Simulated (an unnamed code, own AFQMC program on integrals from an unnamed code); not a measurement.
# GeNH2 (doublet): AFQMC on the coupled-cluster ladder at distance Ge1–N2 = 1.937 Å, cc-pVDZ

Aim: compute GeNH2 (doublet) with auxiliary-field quantum Monte Carlo on the same integrals as coupled cluster, and set the energies side by side.

The runs use the unnamed code, Gaussian basis, and an in-house AFQMC program on its integrals; all values are calculated; cc-pVDZ, frozen cores.

Plan: PBE (unrestricted); r2SCAN (unrestricted); PBE0 (unrestricted); B3LYP (unrestricted); wB97M-V (unrestricted); B2PLYP (unrestricted); CCSD(T) on UHF; CCSDT(Q) on UHF; Phaseless AFQMC, CISD trial on UHF; Phaseless AFQMC, single-determinant trial on UHF; Free-projection AFQMC, CISD trial on UHF.

**1. What is computed**

The geometry derives from a PBE0/def2-TZVP stationary point (not a proven minimum). One bond is set to the value named and the two fragments are kept rigid. No spin-orbit coupling is included. The filled d shell of Ge may be among the frozen orbitals whatever the setting's name suggests; the logs give the count.

4 atoms, charge 0, spin multiplicity 2.

Atoms are counted from 1 here; the program's logs count them from 0.

Bond lengths: Ge1–N2 1.937 Å, Ge1–H3 1.532 Å, Ge1–H4 1.532 Å. Angles: N2–Ge1–H3 122.5°, N2–Ge1–H4 122.5°, H3–Ge1–H4 115.0°.

As a file:

```
Ge    0.0000    0.0000    0.2873
N     0.0000    0.0000   -1.6497
H     0.0000    1.2925    1.1102
H     0.0000   -1.2925    1.1102
```

**2. PBE (unrestricted)**

Input file in.yaml:

```yaml
crystal:
  periodic: [false, false, false]
  atoms:
    - {symbol: Ge, position_ang: [0.000000, 0.000000, 0.287292]}
    - {symbol: N, position_ang: [0.000000, 0.000000, -1.649708]}
    - {symbol: H, position_ang: [0.000000, 1.292510, 1.110243]}
    - {symbol: H, position_ang: [0.000000, -1.292509, 1.110243]}
basis:
  gaussian: {orbitals: cc-pVDZ}
magnetization: {spin_polarized: true, initial_magnetization: 1}
hamiltonian: {xc: {name: PBE}}
output: {orbitals: {seedname: orbitals}}
```

The run is started by

```sh
$ dft run in.yaml --threads 1 --pin off --events-out ev --progress --plain --max-ram 1382MiB
```

Standard output:

```text
Functional definition: PBE
  name "PBE"
  cite "Perdew, Burke & Ernzerhof, Phys. Rev. Lett. 77, 3865 (1996) doi:10.1103/PhysRevLett.77.3865"
  parent pbe
  parameter kappa = 0.804
  parameter beta = 0.06672455060314922
  exchange = pbe_x(kappa = kappa, mu = beta*pi^2/3)
  correlation = pbe_c(beta = beta)
549 factors; integrals over basis functions are off by at most 1.1e-3 eV
mean field evaluation 1: about -58018.0354 eV, gradient 3.7e1 eV
mean field evaluation 2: about -57917.4929 eV, gradient 9.4e1 eV
mean field evaluation 4: about -58024.9706 eV, gradient 9.6e0 eV
mean field evaluation 8: about -58025.6731 eV, gradient 2.9e-1 eV
mean field evaluation 16: about -58025.6763 eV, gradient 6.9e-5 eV
mean field evaluation 32: about -58025.5178 eV, gradient 4.7e0 eV
mean field -58025.67633271 eV, -2132.4042740111 hartree, gradient 1.7e-5 eV, S^2 0.844864; 5 other end points of the search recorded, 0 dependent functions left out
reference -58025.67635949 eV, -2132.4042749953 hartree; 21, 20 occupied and 30, 31 virtual orbitals, 549 factors
Total energy: -58025.67635949 eV, -2132.4042749953 hartree
```

It took 1.5 s on 1 thread of Intel Xeon 6975P-C (Granite Rapids), shared host.

From the report: ⟨S²⟩ of the determinant 0.845 (pure doublet: 0.75).

**3. r2SCAN (unrestricted)**

in.yaml: that of step 2 with these lines changed.

```diff
@@ -10,3 +10,2 @@
 magnetization: {spin_polarized: true, initial_magnetization: 1}
-hamiltonian: {xc: {name: PBE}}
-output: {orbitals: {seedname: orbitals}}
+hamiltonian: {xc: {name: r2SCAN}}
```

Launched as before.

Standard output:

```text
Functional definition: r2SCAN
  name "r2SCAN"
  cite "Furness, Kaplan, Ning, Perdew & Sun, J. Phys. Chem. Lett. 11, 8208 (2020) doi:10.1021/acs.jpclett.0c02405"
  cite "Furness, Kaplan, Ning, Perdew & Sun, J. Phys. Chem. Lett. 11, 9248 (2020) doi:10.1021/acs.jpclett.0c03077"
  parent r2scan
  parameter k0 = 0.174
  parameter k1 = 0.065
  parameter a1 = 4.9479
  exchange = r2scan_x(k0 = k0, k1 = k1, a1 = a1)
  correlation = r2scan_c
549 factors; integrals over basis functions are off by at most 1.1e-3 eV
mean field evaluation 1: about -58028.4804 eV, gradient 3.3e1 eV
mean field evaluation 2: about -57941.5702 eV, gradient 8.8e1 eV
mean field evaluation 4: about -58034.6088 eV, gradient 5.3e0 eV
mean field evaluation 8: about -58034.9147 eV, gradient 7.2e-1 eV
mean field evaluation 16: about -58034.9187 eV, gradient 2.7e-3 eV
mean field -58034.91867749 eV, -2132.7439239172 hartree, gradient 1.4e-5 eV, S^2 1.070281; 0 other end points of the search recorded, 0 dependent functions left out
reference -58034.91868621 eV, -2132.7439242376 hartree; 21, 20 occupied and 30, 31 virtual orbitals, 549 factors
Total energy: -58034.91868621 eV, -2132.7439242376 hartree
```

It took 1.9 s on 1 thread of Intel Xeon 6975P-C (Granite Rapids), shared host.

From the report: ⟨S²⟩ of the determinant 1.070 (pure doublet: 0.75).

**4. PBE0 (unrestricted)**

in.yaml: that of step 3 with these lines changed.

```diff
@@ -10,2 +10,3 @@
 magnetization: {spin_polarized: true, initial_magnetization: 1}
-hamiltonian: {xc: {name: r2SCAN}}
+hamiltonian: {xc: {name: PBE0}}
+output: {orbitals: {seedname: orbitals}}
```

Launched as before.

Standard output (excerpt; [...] marks lines left out):

```text
Functional definition: PBE0
  name "PBE0"
  cite "Adamo & Barone, J. Chem. Phys. 110, 6158 (1999) doi:10.1063/1.478522"
  cite "Perdew, Burke & Ernzerhof, Phys. Rev. Lett. 77, 3865 (1996) doi:10.1103/PhysRevLett.77.3865"
  parent pbe
[...]
549 factors; integrals over basis functions are off by at most 1.1e-3 eV
[...]
mean field -58026.99756041 eV, -2132.4528282336 hartree, gradient 7.3e-5 eV, S^2 1.095295; 3 other end points of the search recorded, 0 dependent functions left out
reference -58026.99758133 eV, -2132.4528290024 hartree; 21, 20 occupied and 30, 31 virtual orbitals, 549 factors
Total energy: -58026.99758133 eV, -2132.4528290024 hartree
```

It took 2 s on 1 thread of Intel Xeon 6975P-C (Granite Rapids), shared host.

From the report: ⟨S²⟩ of the determinant 1.095 (pure doublet: 0.75).

**5. B3LYP (unrestricted)**

in.yaml: that of step 4 with these lines changed.

```diff
@@ -10,3 +10,2 @@
 magnetization: {spin_polarized: true, initial_magnetization: 1}
-hamiltonian: {xc: {name: PBE0}}
-output: {orbitals: {seedname: orbitals}}
+hamiltonian: {xc: {name: B3LYP}}
```

Launched as before.

Standard output (excerpt; [...] marks lines left out):

```text
Functional definition: B3LYP
  name "B3LYP"
  cite "Stephens, Devlin, Chabalowski & Frisch, J. Phys. Chem. 98, 11623 (1994) doi:10.1021/j100096a001"
  cite "Becke, Phys. Rev. A 38, 3098 (1988) doi:10.1103/PhysRevA.38.3098"
  cite "Lee, Yang & Parr, Phys. Rev. B 37, 785 (1988) doi:10.1103/PhysRevB.37.785"
  cite "Vosko, Wilk & Nusair, Can. J. Phys. 58, 1200 (1980) doi:10.1139/p80-159"
[...]
549 factors; integrals over basis functions are off by at most 1.1e-3 eV
[...]
mean field -58037.25714104 eV, -2132.8298608673 hartree, gradient 3.3e-5 eV, S^2 0.981578; 3 other end points of the search recorded, 0 dependent functions left out
reference -58037.25733258 eV, -2132.8298679063 hartree; 21, 20 occupied and 30, 31 virtual orbitals, 549 factors
Total energy: -58037.25733258 eV, -2132.8298679063 hartree
```

Wall time 1.3 s (1 thread of Intel Xeon 6975P-C (Granite Rapids), shared host).

From the report: ⟨S²⟩ of the determinant 0.982 (pure doublet: 0.75).

**6. wB97M-V (unrestricted)**

in.yaml: that of step 5 with these lines changed.

```diff
@@ -10,2 +10,3 @@
 magnetization: {spin_polarized: true, initial_magnetization: 1}
-hamiltonian: {xc: {name: B3LYP}}
+hamiltonian: {xc: {name: wB97M-V}}
+output: {orbitals: {seedname: orbitals}}
```

Launched as before.

Standard output (excerpt; [...] marks lines left out):

```text
Functional definition: wB97M-V
  name "wB97M-V"
  cite "Mardirossian & Head-Gordon, J. Chem. Phys. 144, 214110 (2016) doi:10.1063/1.4952647"
  cite "Becke, J. Chem. Phys. 107, 8554 (1997) doi:10.1063/1.475007"
  cite "Vydrov & Van Voorhis, J. Chem. Phys. 133, 244103 (2010) doi:10.1063/1.3521275"
  # Of w^i u^j: cxij and so on, Table III.
[...]
  gx(w, u) = 1 - cx + cx01*u + cx10*w
  gss(w, u) = css00 + css04*u^4 + css10*w + css20*w^2 + css43*w^4*u^3
  gos(w, u) = cos00 + cos10*w + (cos20 + cos21*u)*w^2 + (cos60 + cos61*u)*w^6
[...]
      + integral(e_c_pw_mod_opposite_spin*gos(b97_w_opposite, b97_u_opposite)) + vv10(b, c)
549 factors; integrals over basis functions are off by at most 1.1e-3 eV
152 factors; integrals over basis functions are off by at most 5.1e-6 eV
[...]
mean field -58031.94187767 eV, -2132.6345285414 hartree, gradient 5.5e-5 eV, S^2 1.090735; 3 other end points of the search recorded, 0 dependent functions left out
reference -58031.94190865 eV, -2132.6345296798 hartree; 21, 20 occupied and 30, 31 virtual orbitals, 549 factors
Total energy: -58031.94190865 eV, -2132.6345296798 hartree
```

Run time: 4.5 s. Hardware: 1 thread of Intel Xeon 6975P-C (Granite Rapids), shared host.

From the report: ⟨S²⟩ of the determinant 1.091 (pure doublet: 0.75).

**7. B2PLYP (unrestricted)**

in.yaml: that of step 6 with these lines changed.

```diff
@@ -10,3 +10,3 @@
 magnetization: {spin_polarized: true, initial_magnetization: 1}
-hamiltonian: {xc: {name: wB97M-V}}
-output: {orbitals: {seedname: orbitals}}
+hamiltonian: {xc: {name: B2PLYP}}
+correlation: {electrons: outside_noble_gas}
```

Launched as before.

Standard output (excerpt; [...] marks lines left out):

```text
Functional definition: B2PLYP
  name "B2PLYP"
  cite "Grimme, J. Chem. Phys. 124, 034108 (2006) doi:10.1063/1.2148954"
  cite "Becke, Phys. Rev. A 38, 3098 (1988) doi:10.1103/PhysRevA.38.3098"
  cite "Lee, Yang & Parr, Phys. Rev. B 37, 785 (1988) doi:10.1103/PhysRevB.37.785"
[...]
549 factors; integrals over basis functions are off by at most 1.1e-3 eV
[...]
mean field -58021.04425528 eV, -2132.2340483053 hartree, gradient 4.0e-6 eV, S^2 1.342472; 5 other end points of the search recorded, 0 dependent functions left out
15 core orbitals not correlated: weight in the atoms' cores, before any rotation towards them, 0.998 or more for the frozen orbitals, at most 0.002 for the correlated occupied ones
reference -58021.04437996 eV, -2132.2340528873 hartree; 6, 5 occupied and 30, 31 virtual orbitals, 549 factors
second order -7.09393226 eV of doubles, -0.00000000 eV of singles
Total energy: -58022.95974167 eV, -2132.3044411318 hartree
```

Wall time 3.3 s (1 thread of Intel Xeon 6975P-C (Granite Rapids), shared host).

From the report: ⟨S²⟩ of the determinant 1.342 (pure doublet: 0.75). The determinant is far from a pure spin state, so its energy mixes those of several spin states (harmless only where they are near-degenerate, as at dissociation).

**8. CCSD(T) on UHF**

in.yaml: that of step 7 with these lines changed.

```diff
@@ -10,3 +10,2 @@
 magnetization: {spin_polarized: true, initial_magnetization: 1}
-hamiltonian: {xc: {name: B2PLYP}}
-correlation: {electrons: outside_noble_gas}
+correlation: {method: ccsd_t, electrons: outside_noble_gas, hamiltonian_folder: ham}
```

The command is unchanged.

Standard output (excerpt; [...] marks lines left out):

```text
Functional definition: HF
  name "HF"
  cite "Fock, Z. Phys. 61, 126 (1930) doi:10.1007/BF01340294"
  parent pbe
[...]
549 factors; integrals over basis functions are off by at most 1.1e-3 eV
[...]
mean field -57983.33227516 eV, -2130.8481585980 hartree, gradient 1.7e-6 eV, S^2 1.624369; 14 other end points of the search recorded, 0 dependent functions left out
determinant -57983.33227516 eV, -2130.8481585980 hartree, with singles and doubles -57989.66392761 eV, -2131.0808425338 hartree
determinant -57982.48326844 eV, -2130.8169581766 hartree, with singles and doubles -57989.37282806 eV, -2131.0701448227 hartree
determinant -57981.63526418 eV, -2130.7857945947 hartree, with singles and doubles -57987.66592021 eV, -2131.0074171162 hartree
determinant -57981.08577909 eV, -2130.7656013901 hartree, with singles and doubles -57988.14689454 eV, -2131.0250925965 hartree
[...]
determinant -57983.33227516 eV, -2130.8481585980 hartree, with singles and doubles -57989.72080628 eV, -2131.0829327861 hartree
determinant -57982.48326844 eV, -2130.8169581766 hartree, with singles and doubles -57989.52108223 eV, -2131.0755930626 hartree
determinant -57982.03067027 eV, -2130.8003255003 hartree, with singles and doubles -57989.62381963 eV, -2131.0793685926 hartree
determinant -57982.03067027 eV, -2130.8003255003 hartree, with singles and doubles -57989.63889662 eV, -2131.0799226616 hartree
15 core orbitals not correlated: weight in the atoms' cores, before any rotation towards them, 0.998 or more for the frozen orbitals, at most 0.002 for the correlated occupied ones
reference -57983.33227516 eV, -2130.8481585980 hartree; 6, 5 occupied and 30, 31 virtual orbitals, 549 factors
second order -5.03536835 eV of doubles, -0.00000000 eV of singles
cycle   1  -6.38852871 eV  change    2.4e-6 eV  update   3.7e-6
perturbative correction -0.25825333 eV, -0.0094906349 hartree
Total energy: -57989.97905720 eV, -2131.0924233326 hartree
```

It took 8 s on 1 thread of Intel Xeon 6975P-C (Granite Rapids), shared host.

From the report: ⟨S²⟩ of the determinant 1.624 (pure doublet: 0.75); correlation -6.6468 eV; T1 0.073; largest double amplitude 0.18. The determinant is far from a pure spin state, so its energy mixes those of several spin states (harmless only where they are near-degenerate, as at dissociation).

This run also writes the integrals to the folder ham.

[end of part 1 of 2]
